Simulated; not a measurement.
**Ga: a two-dimensional strain map**

This session takes Ga and sets out to map the energy over biaxial and axial strain.

Method: DFT PBEsol, scalar-relativistic, plane waves, PAW.

### Step 1. Starting point

Symmetry: Cmcm, No. 63, orthorhombic system. Conventional cell: a = 2.900 Å, b = 8.130 Å, c = 3.170 Å, α = 90.00°, β = 90.00°, γ = 90.00°. Around Ga (site symmetry m2m) lie 8 Ga at 2.68 to 2.90 Å.

Structure file:

```cif
data_structure
_symmetry_space_group_name_H-M 'P 1'
_symmetry_Int_Tables_number 1
_cell_length_a 4.3159
_cell_length_b 4.3159
_cell_length_c 3.1700
_cell_angle_alpha 90.000
_cell_angle_beta 90.000
_cell_angle_gamma 140.737
_cell_volume 37.37
loop_
_atom_site_label
_atom_site_type_symbol
_atom_site_fract_x
_atom_site_fract_y
_atom_site_fract_z
_atom_site_occupancy
Ga1 Ga 0.86700 0.13300 0.25000 1
Ga2 Ga 0.13300 0.86700 0.75000 1
```

The cell is taken as given, not relaxed at this level.

### Step 2. Zero of energy

Reference values: F = -7486.3568 eV; pressure -1.91 GPa; largest force 0.200 eV/Å; gap on the mesh none (metal). It was computed beforehand with the settings of the runs below.

### Step 3. Next: a two-dimensional strain map

The cell is strained by p along both x and y and by q along z, with fractional coordinates fixed.

### Step 4. At p = -0.050, q = -0.050

Contents of input.yaml:

```yaml
crystal:
  lattice:
    - [1.3775, -3.86175, 0.0]
    - [1.3775, 3.86175, 0.0]
    - [0.0, 0.0, 3.0115]
  atoms:
    - { symbol: Ga, position: [0.867, 0.133, 0.25] }
    - { symbol: Ga, position: [0.133, 0.867, 0.75] }
basis:
  ecutwfc: 420
kpoints:
  mp_grid: { grid: [18, 18, 16] }
hamiltonian:
  xc: pbesol
scf:
  occupations: { method: gaussian, width: 0.15 }
output:
  forces: true
  stress: true
  eigenvalues: true
```

Started as:

```sh
> dft run input.yaml --threads 1 --pin off --max-ram 2560MiB --backend cpu --events-out ev --progress --plain --runs-dir out
```

The program printed, cut to the lines that bear on the results:

```text
Warning: RAYON_NUM_THREADS=1 ignored (pool sized by the plan → 1); use --threads N
[...]
Pseudopotentials: kind: paw
Pseudopotential: Ga, paw, valence charge 13, recommended cutoff 420 eV (normal), Ga.paw
Functional definition: PBEsol
[...]
Crystal: 2 atoms, lattice volume = 32.040 Å³
Basis set: ecut = 420 eV, 619 PW (Γ), exchange–correlation on 60×60×48 points (8 copies of the dense FFT grid, shifted against one another)
Bands: 17, of which v1, the nominal top of the filled ones, is band 13 counted from 1 (12 counted from 0)
Symmetry: 8 space group operations
Space group: Cmcm (ITA 63), of the structure as read, at distance tolerance 3.2e-5 Å
k-points: 819 of 5184
[...]
SCF converged after 6 iterations
Free energy (F): -7486.260248 eV
[...]
E sigma→0 (E₀):  -7486.256566 eV
Entropy (-TS):   -0.007364 eV (-3.682 meV/atom)
Fermi energy:    12.046418 eV
[...]
--- Forces (eV/Å), atoms counted from 1 ---
  atom   1  Ga     0.00000000     0.27105876     0.00000000
  atom   2  Ga     0.00000000    -0.27105876    -0.00000000
[...]
--- Stress (GPa, compression-positive) ---
        5.181691       0.000000       0.000000
        0.000000      10.502737      -0.000000
        0.000000      -0.000000      12.468864
  P = ⅓ Tr σ = 9.3844 GPa (93.844 kbar)
--- Band table (eV; the first three rows and the last of 819) ---
  k-point 0: bands = ["-3.5046", "-3.4443", "-3.3487", "-3.3453", "-3.0521", "-3.0195", "-2.9861", "-2.9631", "-2.9561", "-2.7387", "-0.5605", "9.1846", "10.7645", "15.0668", "19.0238", "20.7037", "21.7298"]
[...]
```

Run time: 23 s. Hardware: 1 thread of Arm Neoverse V1, shared host; peak memory 0.62 GiB.

### Step 5. Point p = -0.050, q = 0.000

input.yaml, as its differences from that of step 4:

```diff
@@ -4,3 +4,3 @@
     - [1.3775, 3.86175, 0.0]
-    - [0.0, 0.0, 3.0115]
+    - [0.0, 0.0, 3.17]
   atoms:
```

Started as:

```sh
> dft run input.yaml --threads 1 --pin off --max-ram 2560MiB --backend cpu --events-out ev --progress --plain --runs-dir out
```

The program printed, cut to the lines that bear on the results:

```text
[...]
SCF converged after 6 iterations
Free energy (F): -7486.351226 eV
[...]
E sigma→0 (E₀):  -7486.347743 eV
Entropy (-TS):   -0.006966 eV (-3.483 meV/atom)
Fermi energy:    11.155875 eV
[...]
--- Forces (eV/Å), atoms counted from 1 ---
  atom   1  Ga     0.00000000     0.20371112     0.00000000
  atom   2  Ga     0.00000000    -0.20371112     0.00000000
[...]
--- Stress (GPa, compression-positive) ---
        2.647071       0.000000       0.000000
        0.000000       5.418005       0.000000
        0.000000       0.000000       5.218150
  P = ⅓ Tr σ = 4.4277 GPa (44.277 kbar)
--- Band table (eV; the first three rows and the last of 819) ---
  k-point 0: bands = ["-4.1761", "-4.1667", "-4.0703", "-4.0659", "-3.7732", "-3.7624", "-3.7207", "-3.7034", "-3.6811", "-3.5047", "-0.9081", "8.8571", "10.1185", "13.2014", "17.1042", "20.3136", "21.2948"]
[...]
```

Wall time 24 s (1 thread of Arm Neoverse V1, shared host); peak memory 0.63 GiB.

### Step 6. Point p = -0.050, q = 0.050

input.yaml, as its differences from that of step 5:

```diff
@@ -4,3 +4,3 @@
     - [1.3775, 3.86175, 0.0]
-    - [0.0, 0.0, 3.17]
+    - [0.0, 0.0, 3.3285]
   atoms:
```

Started as:

```sh
> dft run input.yaml --threads 1 --pin off --max-ram 2560MiB --backend cpu --events-out ev --progress --plain --runs-dir out
```

The program printed, cut to the lines that bear on the results:

```text
Warning: RAYON_NUM_THREADS=1 ignored (pool sized by the plan → 1); use --threads N
[...]
[... 3 set-up lines as earlier in the session ...]
[...]
Crystal: 2 atoms, lattice volume = 35.412 Å³
Basis set: ecut = 420 eV, 687 PW (Γ), exchange–correlation on 60×60×48 points (8 copies of the dense FFT grid, shifted against one another)
[...]
  atom   2  Ga     0.00000000    -0.12601455     0.00000000
[...]
--- Stress (GPa, compression-positive) ---
        0.465768       0.000000       0.000000
        0.000000       1.991974       0.000000
        0.000000       0.000000       0.513226
  P = ⅓ Tr σ = 0.9903 GPa (9.903 kbar)
--- Band table (eV; the first three rows and the last of 819) ---
  k-point 0: bands = ["-4.8163", "-4.7962", "-4.7290", "-4.7273", "-4.4345", "-4.4334", "-4.3920", "-4.3805", "-4.3472", "-4.2042", "-1.2238", "8.5645", "9.4120", "11.6163", "15.5409", "19.9505", "20.8864"]
[...]
```

Wall time 25 s (1 thread of Arm Neoverse V1, shared host); peak memory 0.65 GiB.

### Step 7. At p = 0.000, q = -0.050

input.yaml, as its differences from that of step 6:

```diff
@@ -2,5 +2,5 @@
   lattice:
-    - [1.3775, -3.86175, 0.0]
-    - [1.3775, 3.86175, 0.0]
-    - [0.0, 0.0, 3.3285]
+    - [1.45, -4.065, 0.0]
+    - [1.45, 4.065, 0.0]
+    - [0.0, 0.0, 3.0115]
   atoms:
```

Started as:

```sh
> dft run input.yaml --threads 1 --pin off --max-ram 2560MiB --backend cpu --events-out ev --progress --plain --runs-dir out
```

The program printed, cut to the lines that bear on the results:

```text
[...]
SCF converged after 6 iterations
Free energy (F): -7486.338802 eV
[...]
E sigma→0 (E₀):  -7486.334402 eV
Entropy (-TS):   -0.008799 eV (-4.400 meV/atom)
Fermi energy:    10.455663 eV
[...]
--- Forces (eV/Å), atoms counted from 1 ---
  atom   1  Ga     0.00000000     0.23355082     0.00000000
  atom   2  Ga    -0.00000000    -0.23355082     0.00000000
[...]
--- Stress (GPa, compression-positive) ---
       -2.033753       0.000000       0.000000
        0.000000       2.470089      -0.000000
        0.000000      -0.000000       3.568239
  P = ⅓ Tr σ = 1.3349 GPa (13.349 kbar)
--- Band table (eV; the first three rows and the last of 819) ---
  k-point 0: bands = ["-4.8204", "-4.7443", "-4.6868", "-4.6675", "-4.4783", "-4.4388", "-4.4274", "-4.4203", "-4.3914", "-4.2210", "-1.2376", "7.7182", "8.6566", "14.4089", "17.8607", "18.1454", "18.8371"]
[...]
```

It took 24 s on 1 thread of Arm Neoverse V1, shared host; peak memory 0.65 GiB.

### Step 8. Point p = 0.000, q = 0.050

input.yaml, as its differences from that of step 7:

```diff
@@ -4,3 +4,3 @@
     - [1.45, 4.065, 0.0]
-    - [0.0, 0.0, 3.0115]
+    - [0.0, 0.0, 3.3285]
   atoms:
```

Started as:

```sh
> dft run input.yaml --threads 1 --pin off --max-ram 2560MiB --backend cpu --events-out ev --progress --plain --runs-dir out
```

The program printed, cut to the lines that bear on the results:

```text
[...]
SCF converged after 6 iterations
Free energy (F): -7486.330608 eV
[...]
E sigma→0 (E₀):  -7486.325991 eV
Entropy (-TS):   -0.009234 eV (-4.617 meV/atom)
Fermi energy:    9.003264 eV
[...]
--- Forces (eV/Å), atoms counted from 1 ---
  atom   1  Ga     0.00000000     0.15265191     0.00000000
  atom   2  Ga     0.00000000    -0.15265191     0.00000000
[...]
--- Stress (GPa, compression-positive) ---
       -5.110389       0.000000       0.000000
        0.000000      -3.839102       0.000000
        0.000000       0.000000      -3.725865
  P = ⅓ Tr σ = -4.2251 GPa (-42.251 kbar)
--- Band table (eV; the first three rows and the last of 819) ---
  k-point 0: bands = ["-6.0266", "-6.0200", "-5.9558", "-5.9438", "-5.7513", "-5.7483", "-5.7139", "-5.7067", "-5.6883", "-5.5614", "-1.8231", "7.1671", "7.5393", "11.0342", "14.6980", "17.1880", "18.0763"]
[...]
```

Run time: 25 s. Hardware: 1 thread of Arm Neoverse V1, shared host; peak memory 0.68 GiB.

### Step 9. At p = 0.050, q = -0.050

input.yaml, as its differences from that of step 8:

```diff
@@ -2,5 +2,5 @@
   lattice:
-    - [1.45, -4.065, 0.0]
-    - [1.45, 4.065, 0.0]
-    - [0.0, 0.0, 3.3285]
+    - [1.5225, -4.26825, 0.0]
+    - [1.5225, 4.26825, 0.0]
+    - [0.0, 0.0, 3.0115]
   atoms:
```

Started as:

```sh
> dft run input.yaml --threads 1 --pin off --max-ram 2560MiB --backend cpu --events-out ev --progress --plain --runs-dir out
```

The program printed, cut to the lines that bear on the results:

```text
[...]
SCF converged after 6 iterations
Free energy (F): -7486.289182 eV
[...]
E sigma→0 (E₀):  -7486.284188 eV
Entropy (-TS):   -0.009987 eV (-4.993 meV/atom)
Fermi energy:    9.072031 eV
[...]
--- Forces (eV/Å), atoms counted from 1 ---
  atom   1  Ga     0.00000000     0.20585775     0.00000000
  atom   2  Ga     0.00000000    -0.20585775     0.00000000
[...]
--- Stress (GPa, compression-positive) ---
       -5.649722       0.000000       0.000000
        0.000000      -2.690135       0.000000
        0.000000       0.000000      -1.752721
  P = ⅓ Tr σ = -3.3642 GPa (-33.642 kbar)
--- Band table (eV; the first three rows and the last of 819) ---
  k-point 0: bands = ["-5.9943", "-5.9033", "-5.8831", "-5.8492", "-5.7313", "-5.7089", "-5.6858", "-5.6815", "-5.6508", "-5.5178", "-1.8198", "6.4875", "6.8261", "13.8384", "15.4571", "16.3822", "17.4064"]
[...]
```

Wall time 26 s (1 thread of Arm Neoverse V1, shared host); peak memory 0.68 GiB.

### Step 10. Point p = 0.050, q = 0.000

input.yaml, as its differences from that of step 9:

```diff
@@ -4,3 +4,3 @@
     - [1.5225, 4.26825, 0.0]
-    - [0.0, 0.0, 3.0115]
+    - [0.0, 0.0, 3.17]
   atoms:
```

Started as:

```sh
> dft run input.yaml --threads 1 --pin off --max-ram 2560MiB --backend cpu --events-out ev --progress --plain --runs-dir out
```

The program printed, cut to the lines that bear on the results:

```text
[...]
SCF converged after 6 iterations
Free energy (F): -7486.248703 eV
[...]
E sigma→0 (E₀):  -7486.243692 eV
Entropy (-TS):   -0.010021 eV (-5.011 meV/atom)
Fermi energy:    8.424459 eV
[...]
--- Forces (eV/Å), atoms counted from 1 ---
  atom   1  Ga     0.00000000     0.16050569     0.00000000
  atom   2  Ga    -0.00000000    -0.16050569     0.00000000
[...]
--- Stress (GPa, compression-positive) ---
       -7.003837       0.000000       0.000000
        0.000000      -4.958590      -0.000000
        0.000000      -0.000000      -4.275664
  P = ⅓ Tr σ = -5.4127 GPa (-54.127 kbar)
--- Band table (eV; the first three rows and the last of 819) ---
  k-point 0: bands = ["-6.5682", "-6.5289", "-6.4877", "-6.4622", "-6.3411", "-6.3189", "-6.3037", "-6.3003", "-6.2853", "-6.1582", "-2.0889", "6.2283", "6.3766", "12.0503", "15.1462", "15.5531", "16.0331"]
[...]
```

Wall time 26 s (1 thread of Arm Neoverse V1, shared host); peak memory 0.69 GiB.

### Step 11. Point p = 0.050, q = 0.050

input.yaml, as its differences from that of step 10:

```diff
@@ -4,3 +4,3 @@
     - [1.5225, 4.26825, 0.0]
-    - [0.0, 0.0, 3.17]
+    - [0.0, 0.0, 3.3285]
   atoms:
```

Started as:

```sh
> dft run input.yaml --threads 1 --pin off --max-ram 2560MiB --backend cpu --events-out ev --progress --plain --runs-dir out
```

The program printed, cut to the lines that bear on the results:

```text
Warning: RAYON_NUM_THREADS=1 ignored (pool sized by the plan → 1); use --threads N
[...]
[... 3 set-up lines as earlier in the session ...]
[...]
Crystal: 2 atoms, lattice volume = 43.260 Å³
Basis set: ecut = 420 eV, 877 PW (Γ), exchange–correlation on 64×64×48 points (8 copies of the dense FFT grid, shifted against one another)
[...]
  atom   2  Ga    -0.00000000    -0.12670072    -0.00000000
[...]
--- Stress (GPa, compression-positive) ---
       -7.648096       0.000000       0.000000
        0.000000      -6.639052      -0.000000
        0.000000      -0.000000      -6.245242
  P = ⅓ Tr σ = -6.8441 GPa (-68.441 kbar)
--- Band table (eV; the first three rows and the last of 819) ---
  k-point 0: bands = ["-7.1046", "-7.0975", "-7.0480", "-7.0271", "-6.9037", "-6.8962", "-6.8706", "-6.8645", "-6.8604", "-6.7466", "-2.3367", "5.8954", "5.9952", "10.5318", "14.0012", "14.8531", "15.6997"]
[...]
```

Run time: 27 s. Hardware: 1 thread of Arm Neoverse V1, shared host; peak memory 0.71 GiB.

### Step 12. p = -0.050, q = -0.025

input.yaml, as its differences from that of step 11:

```diff
@@ -2,5 +2,5 @@
   lattice:
-    - [1.5225, -4.26825, 0.0]
-    - [1.5225, 4.26825, 0.0]
-    - [0.0, 0.0, 3.3285]
+    - [1.3775, -3.86175, 0.0]
+    - [1.3775, 3.86175, 0.0]
+    - [0.0, 0.0, 3.09075]
   atoms:
```

Started as:

```sh
> dft run input.yaml --threads 1 --pin off --max-ram 2560MiB --backend cpu --events-out ev --progress --plain --runs-dir out
```

The program printed, cut to the lines that bear on the results:

```text
[...]
SCF converged after 6 iterations
Free energy (F): -7486.315298 eV
[...]
E sigma→0 (E₀):  -7486.311917 eV
Entropy (-TS):   -0.006762 eV (-3.381 meV/atom)
Fermi energy:    11.595387 eV
[...]
--- Forces (eV/Å), atoms counted from 1 ---
  atom   1  Ga     0.00000000     0.24349921    -0.00000000
  atom   2  Ga    -0.00000000    -0.24349921     0.00000000
[...]
--- Stress (GPa, compression-positive) ---
        3.877623       0.000000       0.000000
        0.000000       7.580247      -0.000000
        0.000000      -0.000000       8.550235
  P = ⅓ Tr σ = 6.6694 GPa (66.694 kbar)
--- Band table (eV; the first three rows and the last of 819) ---
  k-point 0: bands = ["-3.8469", "-3.8153", "-3.7178", "-3.7134", "-3.4207", "-3.4004", "-3.3619", "-3.3391", "-3.3286", "-3.1305", "-0.7385", "9.0162", "10.4474", "14.0955", "18.0189", "20.5055", "21.5083"]
[...]
```

Run time: 24 s. Hardware: 1 thread of Arm Neoverse V1, shared host; peak memory 0.62 GiB.

(Part 1 of 3 ends here.)
